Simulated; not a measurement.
# SnBrCl: one molecule under many settings

Aim: run SnBrCl under a spread of inputs, and see what each costs and gives.

The runs use an electronic-structure code, Gaussian basis; the settings change from run to run.

## (1) The molecule

The structure was relaxed beforehand with PBE0-D4 in a triple-zeta def2 set. Sn takes a core potential in def2 sets; no spin-orbit term is included.

SMILES `[Cl][Sn][Br]`, 3 atoms, charge 0, spin multiplicity 1.

Atoms are counted from 1 here; the program's logs count them from 0.

Bond lengths: Cl1–Sn2 2.363 Å, Sn2–Br3 2.518 Å. Angles: Cl1–Sn2–Br3 98.8°.

Coordinates:

```xyz
3
charge 0, multiplicity 1
Cl    0.58052    1.71084    0.49518
Sn   -0.92695    0.17687   -0.48482
Br    0.33553   -1.95251   -0.02356
```

## (2) LC-wPBE/ANO-RCC-VTZP

The input, in.yaml:

```yaml
crystal:
  periodic: [false, false, false]
  atoms:
    - {symbol: Cl, position_ang: [0.580523, 1.710844, 0.495184]}
    - {symbol: Sn, position_ang: [-0.926950, 0.176870, -0.484822]}
    - {symbol: Br, position_ang: [0.335528, -1.952514, -0.023563]}
basis:
  gaussian: {orbitals: ANO-RCC-VTZP}
hamiltonian: {xc: {name: LC-wPBE}}
output: {forces: true}
```

Command:

```
dft run in.yaml --threads 4 --pin off --events-out ev --progress --plain --max-ram 10444MiB
```

Output:

```text
Functional definition: LC-wPBE
  name "LC-wPBE"
  cite "Vydrov & Scuseria, J. Chem. Phys. 125, 234109 (2006) doi:10.1063/1.2409292"
  cite "Heyd & Scuseria, J. Chem. Phys. 120, 7274 (2004) doi:10.1063/1.1668634"
  cite "Ernzerhof & Perdew, J. Chem. Phys. 109, 3313 (1998) doi:10.1063/1.476928"
  cite "Perdew, Burke & Ernzerhof, Phys. Rev. Lett. 77, 3865 (1996) doi:10.1103/PhysRevLett.77.3865"
  parent pbe
  parameter omega = 0.4/bohr
  exchange = pbe_x_sr(omega) + exact_x_lr(omega)
  correlation = pbe_c
1379 factors; their error is unknown
283 factors; integrals over basis functions are off by at most 1.1e-4 eV
mean field evaluation 1: about -251531.7097 eV, gradient 2.0e1 eV
mean field evaluation 2: about -251532.4329 eV, gradient 1.7e1 eV
mean field evaluation 4: about -251533.0875 eV, gradient 8.3e-1 eV
mean field evaluation 8: about -251533.0511 eV, gradient 2.9e-2 eV
mean field evaluation 16: about -251533.0511 eV, gradient 1.1e-5 eV
mean field -251533.05113651 eV, -9243.6691340413 hartree, gradient 1.1e-5 eV, S^2 0.000000; 0 other end points of the search recorded, 0 dependent functions left out
the calculation of the forces begins
reference -251533.05113652 eV, -9243.6691340416 hartree; 51, 51 occupied and 94, 94 virtual orbitals, 1379 factors
Total energy: -251533.05113652 eV, -9243.6691340416 hartree
Relativity: scalar
Atom 0 at     0.580523     1.710844     0.495184 Å, force    -0.179263    -0.215645    -0.120038 eV/Å
Atom 1 at    -0.926950     0.176870    -0.484822 Å, force     0.348008    -0.108651     0.177512 eV/Å
Atom 2 at     0.335528    -1.952514    -0.023563 Å, force    -0.168745     0.324295    -0.057475 eV/Å
Dipole moment:    -0.584776     0.092584    -0.307758 e Å
```

Wall time 6.5 s (4 threads of Arm Neoverse V1, shared host); peak memory 0.43 GiB.

Largest force 0.405 eV/Å, dipole 3.21 D.

## (3) B2GP-PLYP/def2-SVPD

This run has atoms shaken by 0.03 Å.

The input, in.yaml:

```yaml
crystal:
  periodic: [false, false, false]
  atoms:
    - {symbol: Cl, position_ang: [0.567991, 1.733280, 0.476455]}
    - {symbol: Sn, position_ang: [-0.917223, 0.187712, -0.513650]}
    - {symbol: Br, position_ang: [0.309083, -1.951101, -0.014383]}
basis:
  gaussian: {orbitals: def2-SVPD}
hamiltonian: {xc: {name: B2GP-PLYP}}
output: {forces: true}
```

Same command.

Output, shortened:

```text
Functional definition: B2GP-PLYP
  name "B2GP-PLYP"
  cite "Karton, Tarnopolsky, Lamère, Schatz & Martin, J. Phys. Chem. A 112, 12868 (2008) doi:10.1021/jp801805p"
  cite "Becke, Phys. Rev. A 38, 3098 (1988) doi:10.1103/PhysRevA.38.3098"
  cite "Lee, Yang & Parr, Phys. Rev. B 37, 785 (1988) doi:10.1103/PhysRevB.37.785"
[...]
1064 factors; integrals over basis functions are off by at most 2.2e-4 eV
[...]
mean field -88356.80137837 eV, -3247.0525602641 hartree, gradient 7.6e-6 eV, S^2 0.000000; 0 other end points of the search recorded, 0 dependent functions left out
18 core orbitals not correlated: weight in the atoms' cores, before any rotation towards them, 1.000 or more for the frozen orbitals, at most 0.000 for the correlated occupied ones
reference -88356.80148095 eV, -3247.0525640337 hartree; 19, 19 occupied and 63, 63 virtual orbitals, 1064 factors
second order -14.79562614 eV of doubles, -0.00000000 eV of singles
[...]
Total energy: -88362.12790636 eV, -3247.2483065572 hartree
Atom 0 at     0.567991     1.733280     0.476455 Å, force     0.472560     0.470378     0.313035 eV/Å
Atom 1 at    -0.917223     0.187712    -0.513650 Å, force    -0.713393    -0.076239    -0.413499 eV/Å
Atom 2 at     0.309083    -1.951101    -0.014383 Å, force     0.240833    -0.394139     0.100464 eV/Å
Dipole moment:    -0.568872     0.083960    -0.316242 e Å
```

It took 3.7 s on 4 threads of Arm Neoverse V1, shared host; peak memory 0.25 GiB.

Largest force 0.828 eV/Å, dipole 3.15 D.

## (4) r2SCANh/def2-mTZVP

This run has atoms shaken by 0.08 Å.

The input, in.yaml:

```yaml
crystal:
  periodic: [false, false, false]
  atoms:
    - {symbol: Cl, position_ang: [0.661141, 1.661753, 0.457835]}
    - {symbol: Sn, position_ang: [-1.017888, 0.166279, -0.560647]}
    - {symbol: Br, position_ang: [0.410565, -1.980365, -0.030210]}
basis:
  gaussian: {orbitals: def2-mTZVP}
hamiltonian: {xc: {name: r2SCANh}}
output: {forces: true}
```

The command is unchanged.

Output, shortened:

```text
Functional definition: r2SCANh
  name "r2SCANh"
  cite "Bursch, Neugebauer, Ehlert & Grimme, J. Chem. Phys. 156, 134105 (2022) doi:10.1063/5.0086040"
  cite "Furness, Kaplan, Ning, Perdew & Sun, J. Phys. Chem. Lett. 11, 8208 (2020) doi:10.1021/acs.jpclett.0c02405"
  cite "Furness, Kaplan, Ning, Perdew & Sun, J. Phys. Chem. Lett. 11, 9248 (2020) doi:10.1021/acs.jpclett.0c03077"
  parent r2scan
[...]
934 factors; integrals over basis functions are off by at most 3.1e-4 eV
[...]
mean field -88404.28443508 eV, -3248.7975304129 hartree, gradient 1.5e-5 eV, S^2 0.000000; 0 other end points of the search recorded, 0 dependent functions left out
[...]
reference -88404.28444455 eV, -3248.7975307608 hartree; 37, 37 occupied and 57, 57 virtual orbitals, 934 factors
Total energy: -88404.28444455 eV, -3248.7975307608 hartree
Atom 0 at     0.661141     1.661753     0.457835 Å, force    -0.731302    -0.407023    -0.419585 eV/Å
Atom 1 at    -1.017888     0.166279    -0.560647 Å, force     1.355910    -0.244431     0.679753 eV/Å
Atom 2 at     0.410565    -1.980365    -0.030210 Å, force    -0.624608     0.651454    -0.260168 eV/Å
Dipole moment:    -0.792616     0.121176    -0.399493 e Å
```

Wall time 2.4 s (4 threads of Arm Neoverse V1, shared host).

Largest force 1.536 eV/Å, dipole 4.30 D.

## (5) B2PLYP/STO-3G

Set apart from the defaults: atoms shaken by 0.03 Å.

The input, in.yaml:

```yaml
crystal:
  periodic: [false, false, false]
  atoms:
    - {symbol: Cl, position_ang: [0.529350, 1.746499, 0.434129]}
    - {symbol: Sn, position_ang: [-0.961979, 0.140467, -0.508109]}
    - {symbol: Br, position_ang: [0.367275, -1.965714, -0.009400]}
basis:
  gaussian: {orbitals: STO-3G}
hamiltonian: {xc: {name: B2PLYP}}
output: {forces: true}
```

The command is unchanged.

Output, shortened:

```text
Functional definition: B2PLYP
  name "B2PLYP"
  cite "Grimme, J. Chem. Phys. 124, 034108 (2006) doi:10.1063/1.2148954"
  cite "Becke, Phys. Rev. A 38, 3098 (1988) doi:10.1103/PhysRevA.38.3098"
  cite "Lee, Yang & Parr, Phys. Rev. B 37, 785 (1988) doi:10.1103/PhysRevB.37.785"
[...]
631 factors; integrals over basis functions are off by at most 1.7e-5 eV
[...]
mean field -243967.67872904 eV, -8965.6468260602 hartree, gradient 1.1e-6 eV, S^2 0.000000; 0 other end points of the search recorded, 0 dependent functions left out
32 core orbitals not correlated: weight in the atoms' cores, before any rotation towards them, 1.000 or more for the frozen orbitals, at most 0.000 for the correlated occupied ones
reference -243967.67882799 eV, -8965.6468296964 hartree; 19, 19 occupied and 3, 3 virtual orbitals, 631 factors
second order -1.41517446 eV of doubles, -0.00000000 eV of singles
[...]
Total energy: -243968.06092509 eV, -8965.6608715060 hartree
Atom 0 at     0.529350     1.746499     0.434129 Å, force    -0.292849    -0.628716    -0.215240 eV/Å
Atom 1 at    -0.961979     0.140467    -0.508109 Å, force     0.813074    -0.547121     0.376519 eV/Å
Atom 2 at     0.367275    -1.965714    -0.009400 Å, force    -0.520225     1.175837    -0.161279 eV/Å
Dipole moment:    -0.519306    -0.111492    -0.284928 e Å
```

It took 1.3 s on 4 threads of Arm Neoverse V1, shared host.

Largest force 1.296 eV/Å, dipole 2.90 D.

## (6) B97/def2-TZVPP

Set apart from the defaults: the search for lower states set to light.

The input, in.yaml:

```yaml
crystal:
  periodic: [false, false, false]
  atoms:
    - {symbol: Cl, position_ang: [0.580523, 1.710844, 0.495184]}
    - {symbol: Sn, position_ang: [-0.926950, 0.176870, -0.484822]}
    - {symbol: Br, position_ang: [0.335528, -1.952514, -0.023563]}
basis:
  gaussian: {orbitals: def2-TZVPP}
hamiltonian: {xc: {name: B97}}
scf: {lower_state_search: light}
```

Launched as before.

Output, shortened:

```text
Functional definition: B97
  name "B97"
  cite "Becke, J. Chem. Phys. 107, 8554 (1997) doi:10.1063/1.475007"
[...]
      + integral(e_c_pw_opposite_spin*poly(b97_u_opposite, cos0, cos1, cos2))
1158 factors; their error is unknown
[...]
mean field -88399.79643278 eV, -3248.6325993707 hartree, gradient 8.2e-6 eV, S^2 0.000000; 0 other end points of the search recorded, 0 dependent functions left out
reference -88399.79645446 eV, -3248.6326001673 hartree; 37, 37 occupied and 103, 103 virtual orbitals, 1158 factors
Total energy: -88399.79645446 eV, -3248.6326001673 hartree
```

Wall time 3 s (4 threads of Arm Neoverse V1, shared host); peak memory 0.4 GiB.

## (7) wB97/def2-TZVPD

This run has high accuracy.

in.yaml, as its differences from that of step 6:

```diff
@@ -7,4 +7,5 @@
 basis:
-  gaussian: {orbitals: def2-TZVPP}
-hamiltonian: {xc: {name: B97}}
-scf: {lower_state_search: light}
+  gaussian: {orbitals: def2-TZVPD}
+hamiltonian: {xc: {name: wB97}}
+accuracy: high
+output: {forces: true}
```

The command is unchanged.

Output, shortened:

```text
Functional definition: wB97
  name "wB97"
  cite "Chai & Head-Gordon, J. Chem. Phys. 128, 084106 (2008) doi:10.1063/1.2834918"
  cite "Becke, J. Chem. Phys. 107, 8554 (1997) doi:10.1063/1.475007"
[...]
  # The coefficients of nought are those of the uniform gas.
[...]
      + integral(e_c_pw_opposite_spin*poly(b97_u_opposite, 1, cos1, cos2, cos3, cos4))
2449 factors; integrals over basis functions are off by at most 3.9e-9 eV
713 factors; integrals over basis functions are off by at most 2.3e-9 eV
[...]
mean field -88409.03359355 eV, -3248.9720587678 hartree, gradient 4.6e-8 eV, S^2 0.000000; 0 other end points of the search recorded, 0 dependent functions left out
[...]
reference -88409.03359216 eV, -3248.9720587165 hartree; 37, 37 occupied and 122, 122 virtual orbitals, 2449 factors
Total energy: -88409.03359216 eV, -3248.9720587165 hartree
Atom 0 at     0.580523     1.710844     0.495184 Å, force    -0.087700    -0.110284    -0.059229 eV/Å
Atom 1 at    -0.926950     0.176870    -0.484822 Å, force     0.162026    -0.040205     0.083739 eV/Å
Atom 2 at     0.335528    -1.952514    -0.023563 Å, force    -0.074326     0.150489    -0.024510 eV/Å
Dipole moment:    -0.602448     0.093770    -0.317229 e Å
```

Wall time 20 s (4 threads of Arm Neoverse V1, shared host); peak memory 0.88 GiB.

Largest force 0.187 eV/Å, dipole 3.30 D.

## (8) rPW86-PBE/def2-TZVP

Set apart from the defaults: a point charge of 0.50 e beside it.

in.yaml, as its differences from that of step 7:

```diff
@@ -7,5 +7,4 @@
 basis:
-  gaussian: {orbitals: def2-TZVPD}
-hamiltonian: {xc: {name: wB97}}
-accuracy: high
+  gaussian: {orbitals: def2-TZVP, point_charges: [{charge: 0.50, position_ang: [5.125, -0.366, 0.860]}]}
+hamiltonian: {xc: {name: rPW86-PBE}}
 output: {forces: true}
```

Launched as before.

Output, shortened:

```text
Functional definition: rPW86-PBE
  name "rPW86-PBE"
  cite "Murray, Lee & Langreth, J. Chem. Theory Comput. 5, 2754 (2009) doi:10.1021/ct900365q"
  cite "Perdew, Burke & Ernzerhof, Phys. Rev. Lett. 77, 3865 (1996) doi:10.1103/PhysRevLett.77.3865"
  parent pbe
[...]
1020 factors; their error is unknown
[...]
mean field -88443.07476585 eV, -3250.2230487758 hartree, gradient 5.9e-5 eV, S^2 0.000000; 0 other end points of the search recorded, 0 dependent functions left out
[...]
reference -88443.07485766 eV, -3250.2230521496 hartree; 37, 37 occupied and 98, 98 virtual orbitals, 1020 factors
Total energy: -88443.07485766 eV, -3250.2230521496 hartree
Atom 0 at     0.580523     1.710844     0.495184 Å, force     0.487124     0.464031     0.283802 eV/Å
Atom 1 at    -0.926950     0.176870    -0.484822 Å, force    -0.794523     0.092209    -0.394869 eV/Å
Atom 2 at     0.335528    -1.952514    -0.023563 Å, force     0.358102    -0.559362     0.109744 eV/Å
Dipole moment:    -0.682264     0.092054    -0.321774 e Å
```

It took 2.5 s on 4 threads of Arm Neoverse V1, shared host.

Largest force 0.892 eV/Å, dipole 3.65 D.

## (9) BHLYP/def2-mTZVPP

Options: multiplicity 3, D3(BJ) dispersion, high accuracy.

The input, in.yaml:

```yaml
crystal:
  periodic: [false, false, false]
  atoms:
    - {symbol: Cl, position_ang: [0.580523, 1.710844, 0.495184]}
    - {symbol: Sn, position_ang: [-0.926950, 0.176870, -0.484822]}
    - {symbol: Br, position_ang: [0.335528, -1.952514, -0.023563]}
basis:
  gaussian: {orbitals: def2-mTZVPP}
magnetization: {spin_polarized: true, initial_magnetization: 2}
hamiltonian: {xc: {name: BHLYP}, dispersion: d3bj}
accuracy: high
output: {forces: true}
```

Launched as before.

Output, shortened:

```text
Functional definition: BHLYP
  name "BHLYP"
  cite "Becke, J. Chem. Phys. 98, 1372 (1993) doi:10.1063/1.464304"
  cite "Becke, Phys. Rev. A 38, 3098 (1988) doi:10.1103/PhysRevA.38.3098"
  cite "Lee, Yang & Parr, Phys. Rev. B 37, 785 (1988) doi:10.1103/PhysRevB.37.785"
[...]
1794 factors; integrals over basis functions are off by at most 8.2e-9 eV
[...]
mean field -88398.97015891 eV, -3248.6022343660 hartree, gradient 5.2e-8 eV, S^2 2.010084; 4 other end points of the search recorded, 0 dependent functions left out
[...]
reference -88398.97018076 eV, -3248.6022351688 hartree; 38, 36 occupied and 61, 63 virtual orbitals, 1794 factors
Total energy: -88399.18429379 eV, -3248.6101036777 hartree
Atom 0 at     0.580523     1.710844     0.495184 Å, force    -0.169940     0.331340    -0.057382 eV/Å
Atom 1 at    -0.926950     0.176870    -0.484822 Å, force     0.360853    -0.051222     0.190533 eV/Å
Atom 2 at     0.335528    -1.952514    -0.023563 Å, force    -0.190913    -0.280118    -0.133151 eV/Å
Dipole moment:    -0.475784     0.002549    -0.258060 e Å
```

Wall time 8 s (4 threads of Arm Neoverse V1, shared host); peak memory 0.54 GiB.

Largest force 0.411 eV/Å, dipole 2.60 D, ⟨S²⟩ 2.010.

## (10) B2GP-PLYP/STO-3G

This run has charge +1, multiplicity 2, atoms shaken by 0.08 Å.

The input, in.yaml:

```yaml
crystal:
  periodic: [false, false, false]
  atoms:
    - {symbol: Cl, position_ang: [0.582998, 1.774000, 0.342530]}
    - {symbol: Sn, position_ang: [-1.000960, 0.079196, -0.446228]}
    - {symbol: Br, position_ang: [0.181254, -1.964147, 0.028263]}
basis:
  gaussian: {orbitals: STO-3G}
total_charge: 1
magnetization: {spin_polarized: true, initial_magnetization: 1}
hamiltonian: {xc: {name: B2GP-PLYP}}
output: {forces: true}
```

Same command.

Output, shortened:

```text
Functional definition: B2GP-PLYP
  name "B2GP-PLYP"
  cite "Karton, Tarnopolsky, Lamère, Schatz & Martin, J. Phys. Chem. A 112, 12868 (2008) doi:10.1021/jp801805p"
  cite "Becke, Phys. Rev. A 38, 3098 (1988) doi:10.1103/PhysRevA.38.3098"
  cite "Lee, Yang & Parr, Phys. Rev. B 37, 785 (1988) doi:10.1103/PhysRevB.37.785"
[...]
631 factors; integrals over basis functions are off by at most 1.6e-5 eV
[...]
mean field -243953.16878530 eV, -8965.1135954631 hartree, gradient 5.9e-6 eV, S^2 0.761401; 2 other end points of the search recorded, 0 dependent functions left out
32 core orbitals not correlated: weight in the atoms' cores, before any rotation towards them, 1.000 or more for the frozen orbitals, at most 0.000 for the correlated occupied ones
reference -243953.16886035 eV, -8965.1135982211 hartree; 19, 18 occupied and 3, 4 virtual orbitals, 631 factors
second order -1.48015271 eV of doubles, -0.00000000 eV of singles
[...]
Total energy: -243953.70171533 eV, -8965.1331802802 hartree
Atom 0 at     0.582998     1.774000     0.342530 Å, force    -1.604510    -1.362084    -0.786747 eV/Å
Atom 1 at    -1.000960     0.079196    -0.446228 Å, force     1.956656     1.228679     0.944490 eV/Å
Atom 2 at     0.181254    -1.964147     0.028263 Å, force    -0.352146     0.133405    -0.157743 eV/Å
Dipole moment:    -0.822312     0.037055    -0.377829 e Å
```

It took 3 s on 4 threads of Arm Neoverse V1, shared host; peak memory 0.25 GiB.

Largest force 2.496 eV/Å, ⟨S²⟩ 0.761.

## (11) All runs side by side

| level | charge | multiplicity | geometry | functions | energy (eV) | time |
| --- | --- | --- | --- | --- | --- | --- |
| LC-wPBE/ANO-RCC-VTZP | 0 | 1 | relaxed | 145 | -251533.051 | 6.5 s |
| B2GP-PLYP/def2-SVPD | 0 | 1 | shaken | 100 | -88362.128 | 3.7 s |
| r2SCANh/def2-mTZVP | 0 | 1 | shaken | 94 | -88404.284 | 2.4 s |
| B2PLYP/STO-3G | 0 | 1 | shaken | 54 | -243968.061 | 1.3 s |
| B97/def2-TZVPP | 0 | 1 | relaxed | 140 | -88399.796 | 3 s |
| wB97/def2-TZVPD | 0 | 1 | relaxed | 159 | -88409.034 | 20 s |
| rPW86-PBE/def2-TZVP | 0 | 1 | relaxed, point charge | 135 | -88443.075 | 2.5 s |
| BHLYP/def2-mTZVPP | 0 | 3 | relaxed | 99 | -88399.184 | 8 s |
| B2GP-PLYP/STO-3G | 1 | 2 | shaken | 54 | -243953.702 | 3 s |

## (12) What came out

```
                                         quantity                  value
                                             runs                      9
                                         quickest   B2PLYP/STO-3G, 1.3 s
                                          slowest  wB97/def2-TZVPD, 20 s
spread of total energies, same state and geometry            163133.3 eV
                  dipole, same state and geometry         3.21 to 3.30 D
```

In words: wB97/def2-TZVPD took 15 times as long as B2PLYP/STO-3G. The jobs differ in tasks and options as well as level. Total energies at one charge and spin differ by 163133 eV between levels, so only differences within one level mean anything. At the PBE0-D4/def2-TZVP geometry and in the same state, runs without warnings or point charges leave forces up to 0.41 eV/Å (LC-wPBE/ANO-RCC-VTZP), against 1.5 eV/Å where the atoms were moved.
